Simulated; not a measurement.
Relaxation of a periodic cell of 17 atoms, Li12CuHg4 (host Li3Hg, host structure Fm-3m, interstitial Cu), to a largest force component of 0.03 eV/Å in at most 60 steps.

Computed with DFT PBE, scalar-relativistic, plane waves, PAW. Settings: cutoff 420 eV, k mesh 3x3x3, gaussian smearing 0.15 eV, no spin polarisation.

```xyz
17
Lattice="6.5610 0.0000 0.0000 0.0000 6.5610 0.0000 0.0000 0.0000 6.5610" Properties=species:S:1:pos:R:3
Li 1.640 1.640 1.640
Li 4.921 4.921 4.921
Li 3.280 3.280 3.280
Hg 0.000 0.000 0.000
Li 4.921 4.921 1.640
Li 1.640 1.640 4.921
Li 0.000 0.000 3.280
Hg 3.280 3.280 0.000
Li 4.921 1.640 4.921
Li 1.640 4.921 1.640
Li 0.000 3.280 0.000
Hg 3.280 0.000 3.280
Li 1.640 4.921 4.921
Li 4.921 1.640 1.640
Li 3.280 0.000 0.000
Hg 0.000 3.280 3.280
Cu 1.644 -0.026 5.723
```

Task: Where does it end, and by what steps?

Result: The run converged. The force dipped under the threshold on the way, but the program's further checks kept it going. Limits of this set-up: coarse k mesh, a small cell, in which the defect meets its images. After 13 steps the energy has fallen by 6.311 eV; Li15 moved furthest, 0.98 Å. The start is strongly strained (largest force component 19 eV/Å), so its close contacts needn't be bonds. Parted: Li6–Li15 (2.84 → 4.02 Å), Li13–Li15 (2.84 → 3.90 Å). Joined: Li2–Cu17 (3.74 → 2.96 Å), Li9–Cu17 (3.76 → 2.90 Å).

```tsv
step	energy less start (eV)	largest force component (eV/Å)	accepted
0	0.0000	18.833	yes
1	-3.8285	4.296	yes
2	-5.2562	1.954	yes
3	-6.0625	0.613	yes
4	-6.2354	0.264	yes
5	-6.2920	0.034	yes
6	-6.2935	0.024	yes
7	-6.2941	0.014	yes
8	-6.2949	0.019	yes
9	-6.2969	0.035	yes
10	-6.3002	0.045	yes
11	-6.3043	0.043	yes
12	-6.3032	0.066	no
13	-6.3106	0.013	yes
```

```xyz
17
Lattice="6.5610 0.0000 0.0000 0.0000 6.5610 0.0000 0.0000 0.0000 6.5610" Properties=species:S:1:pos:R:3
Li 1.640 1.599 1.415
Li 4.755 4.974 4.844
Li 3.185 3.307 3.110
Hg -0.136 0.025 -0.069
Li 5.159 4.815 1.922
Li 1.568 1.945 4.893
Li 0.029 0.181 3.359
Hg 3.242 3.430 0.008
Li 4.645 1.599 4.969
Li 1.517 4.974 1.524
Li -0.216 3.304 -0.052
Hg 3.165 0.025 3.192
Li 1.376 4.699 4.703
Li 4.877 1.729 1.641
Li 3.910 -0.328 0.678
Hg -0.078 3.113 3.251
Cu 2.371 -0.051 5.699
```

Whether the end is a true minimum wasn't checked by a vibrational analysis.

Run time: 42 s on 4 threads of Intel(R) Xeon(R) 6975P-C (Granite Rapids), with other jobs on the host, peak memory 0.99 GiB.
